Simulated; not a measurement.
# Cu: single points about a listed cell, part 2 of 2

A set of self-consistent runs on Cu under further strains and shifts, swapped elements, distortions that keep the symmetry, other functionals, to map its energy surface near the listed cell.

DFT PBE, scalar-relativistic, plane waves, PAW.

## (5) Changed: xc revpbe, occupations.method cold, occupations.width 0.05, ecutwfc left out

Contents of input.yaml:

```yaml
crystal:
  lattice:
    - [2.6150930802, 0.0, 0.0]
    - [-1.3075465401, 2.2647370407, 0.0]
    - [0.0, 0.0, 4.2440196114]
  atoms:
    - { symbol: Mn, position: [0.33333333, 0.66666667, 0.25] }
    - { symbol: Mn, position: [0.66666667, 0.33333333, 0.75] }
kpoints:
  mp_grid: { grid: [18, 18, 10] }
hamiltonian:
  xc: revpbe
scf:
  occupations: { method: cold, width: 0.05 }
output:
  forces: true
  eigenvalues: true
  stress: true
```

Started as:

```bash
> dft run input.yaml --threads 1 --pin off --max-ram 1331MiB --backend cpu --events-out ev --progress --plain --runs-dir out
```

What it wrote (excerpt; [...] marks lines left out):

```text
Warning: RAYON_NUM_THREADS=1 ignored (pool sized by the plan → 1); use --threads N
[...]
Pseudopotentials: kind: paw
Pseudopotential: Mn, paw, valence charge 15, recommended cutoff 420 eV (normal), Mn.paw
Functional definition: revPBE
[...]
Crystal: 2 atoms, lattice volume = 25.135 Å³
Basis set: ecut = 420 eV, 525 PW (Γ), exchange–correlation on 36×36×60 points (8 copies of the dense FFT grid, shifted against one another)
Bands: 19, of which v1, the nominal top of the filled ones, is band 15 counted from 1 (14 counted from 0)
Symmetry: 24 space group operations
Space group: P63/mmc (ITA 194), of the structure as read, at distance tolerance 2.9e-5 Å
k-points: 222 of 3240
[...]
SCF iter   1: F=—  HF=-7803.768985 eV  |F-HF|=—  |Δ(HF+E_count)|=         —  Δρ=7.37e-3  dr2=8.41e-3  ethr=1.77e-3  ⟨swp⟩=3.8  Hψ=15249  notcnv=0
[...]
SCF converged after 6 iterations
Stability not checked: this state was not tested for a lower state beside it, because cold or Methfessel-Paxton smearing, or corrected tetrahedra, fill the levels in a way that the test cannot read (fill_not_monotonic; see scf.lower_state_search)
Free energy (F): -7803.768356 eV
[...]
E sigma→0 (E₀):  -7803.768098 eV
Entropy (-TS):   -0.000775 eV (-0.388 meV/atom)
Fermi energy:    16.809734 eV
[...]
--- Forces (eV/Å), atoms counted from 1 ---
  atom   1  Mn     0.00000000    -0.00000000     0.00000000
  atom   2  Mn    -0.00000000     0.00000000     0.00000000
[...]
--- Stress (GPa, compression-positive) ---
      -28.302812       0.000000       0.000000
        0.000000     -28.302812       0.000000
        0.000000       0.000000     -28.519487
  P = ⅓ Tr σ = -28.3750 GPa (-283.750 kbar)
--- Band table (eV; the first three rows and the last of 222) ---
  k-point 0: bands = ["-62.3961", "-62.3132", "-31.2700", "-30.8734", "-30.8734", "-30.8115", "-30.8099", "-30.8099", "9.2661", "13.0696", "16.0290", "16.0743", "16.0743", "16.4410", "16.4410", "16.8704", "16.8704", "17.2961", "18.1101"]
[...]
```

It took 10 s on 1 thread of an x86-64 CPU, shared host; peak memory 0.39 GiB.

```tsv
run	ending	energy change	pressure (GPa)	gap (eV)	force (eV/Å)	cycles	time
step 4	converged	-	-31.6	0.00	0.00	6	10 s
variant	converged	not comparable	-28.4	0.00	0.00	6	10 s
```

Total energies don't compare across a change of functional; the pressure goes from -31.6 to -28.4 GPa. The smearing changed too.

## (6) Functional and cell changed: PBEsol

Against the listed cell: strain xx, yy, zz, yz, xz, xy = -2.9, -2.9, -2.9, +0.0, +0.0, +0.0 %.

Contents of input.yaml:

```yaml
crystal:
  lattice:
    - [2.4609626399, 0.0, 0.0]
    - [-1.23048132, 2.1312561639, 0.0]
    - [0.0, 0.0, 3.9938822009]
  atoms:
    - { symbol: Cu, position: [0.33333333, 0.66666667, 0.25] }
    - { symbol: Cu, position: [0.66666667, 0.33333333, 0.75] }
basis:
  ecutwfc: 420
kpoints:
  mp_grid: { grid: [18, 18, 10] }
hamiltonian:
  xc: pbesol
scf:
  occupations: { method: gaussian, width: 0.1 }
output:
  forces: true
  stress: true
  eigenvalues: true
```

Started as:

```bash
> dft run input.yaml --threads 1 --pin off --max-ram 1331MiB --backend cpu --events-out ev --progress --plain --runs-dir out
```

What it wrote (excerpt; [...] marks lines left out):

```text
Warning: RAYON_NUM_THREADS=1 ignored (pool sized by the plan → 1); use --threads N
[...]
[... 2 set-up lines as earlier in the session ...]
Functional definition: PBEsol
[...]
Crystal: 2 atoms, lattice volume = 20.948 Å³
Basis set: ecut = 420 eV, 391 PW (Γ), exchange–correlation on 36×36×54 points (8 copies of the dense FFT grid, shifted against one another)
Bands: 23, of which v1, the nominal top of the filled ones, is band 19 counted from 1 (18 counted from 0)
[... 1 set-up line as earlier in the session ...]
Space group: P63/mmc (ITA 194), of the structure as read, at distance tolerance 2.8e-5 Å
k-points: 222 of 3240
[...]
SCF iter   1: F=—  HF=-13177.459556 eV  |F-HF|=—  |Δ(HF+E_count)|=         —  Δρ=2.25e-2  dr2=5.40e-2  ethr=1.77e-3  ⟨swp⟩=5.6  Hψ=19212  notcnv=0
[...]
SCF iter   6: F=-13177.447085 eV  HF=-13177.447085 eV  |F-HF|=1.09e-11  |Δ(HF+E_count)|=   8.92e-9  Δρ=2.93e-7  dr2=1.27e-11  ethr=2.18e-11  ⟨swp⟩=2.7  Hψ=17340  notcnv=0
[...]
SCF converged after 6 iterations
Free energy (F): -13177.447085 eV
[...]
E sigma→0 (E₀):  -13177.444903 eV
Entropy (-TS):   -0.004366 eV (-2.183 meV/atom)
Fermi energy:    19.262674 eV
[...]
--- Forces (eV/Å), atoms counted from 1 ---
  atom   1  Cu    -0.00000000    -0.00000000     0.00000000
  atom   2  Cu     0.00000000     0.00000000     0.00000000
[...]
--- Stress (GPa, compression-positive) ---
       15.236860      -0.000000       0.000000
       -0.000000      15.236860       0.000000
        0.000000       0.000000      17.000895
  P = ⅓ Tr σ = 15.8249 GPa (158.249 kbar)
--- Band table (eV; the first three rows and the last of 222) ---
  k-point 0: bands = ["-93.2370", "-93.2117", "-50.8406", "-50.6899", "-50.6899", "-50.6641", "-50.6634", "-50.6634", "8.9200", "13.4986", "15.9430", "15.9903", "15.9903", "16.2536", "16.2536", "16.5760", "16.5760", "17.5070", "17.5070", "17.9382", "23.8025", "41.5415", "42.6186"]
[...]
```

It took 11 s on 1 thread of an x86-64 CPU, shared host; peak memory 0.39 GiB.

## (7) Another functional, on a distorted cell: PBEsol

What differs from the listed cell: strain xx, yy, zz, yz, xz, xy = -0.7, -0.7, -0.7, +0.0, +0.0, +0.0 %.

Edit input.yaml of step 6 so:

```diff
@@ -2,5 +2,5 @@
   lattice:
-    - [2.4609626399, 0.0, 0.0]
-    - [-1.23048132, 2.1312561639, 0.0]
-    - [0.0, 0.0, 3.9938822009]
+    - [2.5168648124, 0.0, 0.0]
+    - [-1.2584324062, 2.1796688655, 0.0]
+    - [0.0, 0.0, 4.0846055172]
   atoms:
@@ -20 +20,2 @@
   eigenvalues: true
+  populations: true
```

Started as:

```bash
> dft run input.yaml --threads 1 --pin off --max-ram 1331MiB --backend cpu --events-out ev --progress --plain --runs-dir out
```

What it wrote (excerpt; [...] marks lines left out):

```text
Warning: RAYON_NUM_THREADS=1 ignored (pool sized by the plan → 1); use --threads N
[...]
[... 3 set-up lines as earlier in the session ...]
[...]
Crystal: 2 atoms, lattice volume = 22.408 Å³
Basis set: ecut = 420 eV, 427 PW (Γ), exchange–correlation on 36×36×60 points (8 copies of the dense FFT grid, shifted against one another)
Bands: 23, of which v1, the nominal top of the filled ones, is band 19 counted from 1 (18 counted from 0)
[... 2 set-up lines as earlier in the session ...]
k-points: 222 of 3240
[...]
SCF iter   1: F=—  HF=-13177.536350 eV  |F-HF|=—  |Δ(HF+E_count)|=         —  Δρ=2.21e-2  dr2=5.63e-2  ethr=1.77e-3  ⟨swp⟩=5.1  Hψ=18849  notcnv=0
[...]
SCF iter   6: F=-13177.523599 eV  HF=-13177.523599 eV  |F-HF|=1.46e-11  |Δ(HF+E_count)|=   8.96e-9  Δρ=4.77e-7  dr2=2.25e-11  ethr=8.77e-12  ⟨swp⟩=2.3  Hψ=16957  notcnv=0
[...]
SCF converged after 6 iterations
Free energy (F): -13177.523599 eV
[...]
E sigma→0 (E₀):  -13177.521329 eV
Entropy (-TS):   -0.004539 eV (-2.270 meV/atom)
Fermi energy:    17.678977 eV
[...]
--- Forces (eV/Å), atoms counted from 1 ---
  atom   1  Cu     0.00000000     0.00000000    -0.00000000
  atom   2  Cu    -0.00000000    -0.00000000     0.00000000
[...]
--- Stress (GPa, compression-positive) ---
        1.427654      -0.000000       0.000000
       -0.000000       1.427654      -0.000000
        0.000000      -0.000000       2.740815
  P = ⅓ Tr σ = 1.8654 GPa (18.654 kbar)
--- Band table (eV; the first three rows and the last of 222) ---
[... band rows left out ...]
[...]
--- Löwdin populations: 2 sites ---
  site symbol       q [e]
     0     Cu     18.8359
     1     Cu     18.8359
  spilling = 0.008635 (of n_electrons = 38.000000)
```

It took 14 s on 1 thread of an x86-64 CPU, shared host; peak memory 0.38 GiB.

Site by site:

```tsv
atom	Löwdin electrons
Cu1	18.84
Cu2	18.84
```

The Löwdin counts miss 0.33 of the 38 electrons, which the atomic orbitals do not span, so they are no charges.

## (8) A change within the space group

What differs from the listed cell: strain xx, yy, zz, yz, xz, xy = +2.9, +2.9, +8.9, +0.0, +0.0, +0.0 %.

Contents of input.yaml:

```yaml
crystal:
  lattice:
    - [2.6082189974, 0.0, 0.0]
    - [-1.3041094987, 2.2587839104, 0.0]
    - [0.0, 0.0, 4.4796179618]
  atoms:
    - { symbol: Cu, position: [0.33333333, 0.66666667, 0.25] }
    - { symbol: Cu, position: [0.66666667, 0.33333333, 0.75] }
basis:
  ecutwfc: 420
kpoints:
  mp_grid: { grid: [18, 18, 10] }
hamiltonian:
  xc: pbe
scf:
  occupations: { method: gaussian, width: 0.1 }
output:
  forces: true
  stress: true
  eigenvalues: true
```

Started as:

```bash
> dft run input.yaml --threads 1 --pin off --max-ram 1331MiB --backend cpu --events-out ev --progress --plain --runs-dir out
```

What it wrote (excerpt; [...] marks lines left out):

```text
Warning: RAYON_NUM_THREADS=1 ignored (pool sized by the plan → 1); use --threads N
[...]
[... 3 set-up lines as earlier in the session ...]
[...]
Crystal: 2 atoms, lattice volume = 26.391 Å³
Basis set: ecut = 420 eV, 537 PW (Γ), exchange–correlation on 36×36×60 points (8 copies of the dense FFT grid, shifted against one another)
Bands: 23, of which v1, the nominal top of the filled ones, is band 19 counted from 1 (18 counted from 0)
[... 1 set-up line as earlier in the session ...]
Space group: P63/mmc (ITA 194), of the structure as read, at distance tolerance 3.0e-5 Å
k-points: 222 of 3240
[...]
SCF iter   1: F=—  HF=-13250.226391 eV  |F-HF|=—  |Δ(HF+E_count)|=         —  Δρ=1.04e-3  dr2=1.10e-4  ethr=1.77e-3  ⟨swp⟩=4.6  Hψ=18681  notcnv=0
[...]
SCF iter   6: F=-13250.226736 eV  HF=-13250.226736 eV  |F-HF|=2.16e-9  |Δ(HF+E_count)|=   8.28e-8  Δρ=3.28e-6  dr2=1.11e-9  ethr=2.63e-10  ⟨swp⟩=4.5  Hψ=18736  notcnv=0
[...]
SCF converged after 6 iterations
Free energy (F): -13250.226736 eV
[...]
E sigma→0 (E₀):  -13250.224015 eV
Entropy (-TS):   -0.005440 eV (-2.720 meV/atom)
Fermi energy:    14.492335 eV
[...]
--- Forces (eV/Å), atoms counted from 1 ---
  atom   1  Cu     0.00000000    -0.00000000    -0.00000000
  atom   2  Cu    -0.00000000     0.00000000     0.00000000
[...]
--- Stress (GPa, compression-positive) ---
       -8.501705      -0.000000      -0.000000
       -0.000000      -8.501705      -0.000000
       -0.000000      -0.000000     -13.643608
  P = ⅓ Tr σ = -10.2157 GPa (-102.157 kbar)
--- Band table (eV; the first three rows and the last of 222) ---
  k-point 0: bands = ["-97.7998", "-97.7937", "-55.1843", "-55.1469", "-55.1469", "-55.1393", "-55.1393", "-55.1265", "5.9172", "9.8825", "11.6775", "11.8736", "11.8736", "12.0170", "12.0170", "12.4070", "12.4070", "12.9321", "12.9321", "13.3946", "17.1117", "35.3174", "35.5514"]
[...]
```

Wall time 12 s (1 thread of an x86-64 CPU, shared host); peak memory 0.4 GiB.

## (9) Summary of results

This closing draws on all 2 parts.

```
step                                             case  energy (meV/atom)  pressure (GPa)  largest force (eV/Å)  gap on the mesh (eV)
   2                       a change within a subgroup               +0.0            29.8                  0.60                  0.00
   4                     one element swapped: Cu → Mn                n/a           -31.6                  0.00                  0.00
   6              functional and cell changed: PBEsol                n/a            15.8                  0.00                  0.00
   7  another functional, on a distorted cell: PBEsol                n/a             1.9                  0.00                  0.00
   8                  a change within the space group            -127.3*           -10.2                  0.00                  0.00
```

Energies are counted from step 2, with the smearing taken to zero; a star marks another k mesh, which can shift energies by itself, so starred rows don't rank against the others. Other atoms or functionals have another zero of energy (n/a). A gap of 0.00 means none on the mesh at this level.

What this shows: Among the distorted cells of the listed formula and level the largest force, 0.60 eV/Å, comes in step 2, shared by 2 atoms. The distorted cells of the listed formula and level show no gap on the mesh. 
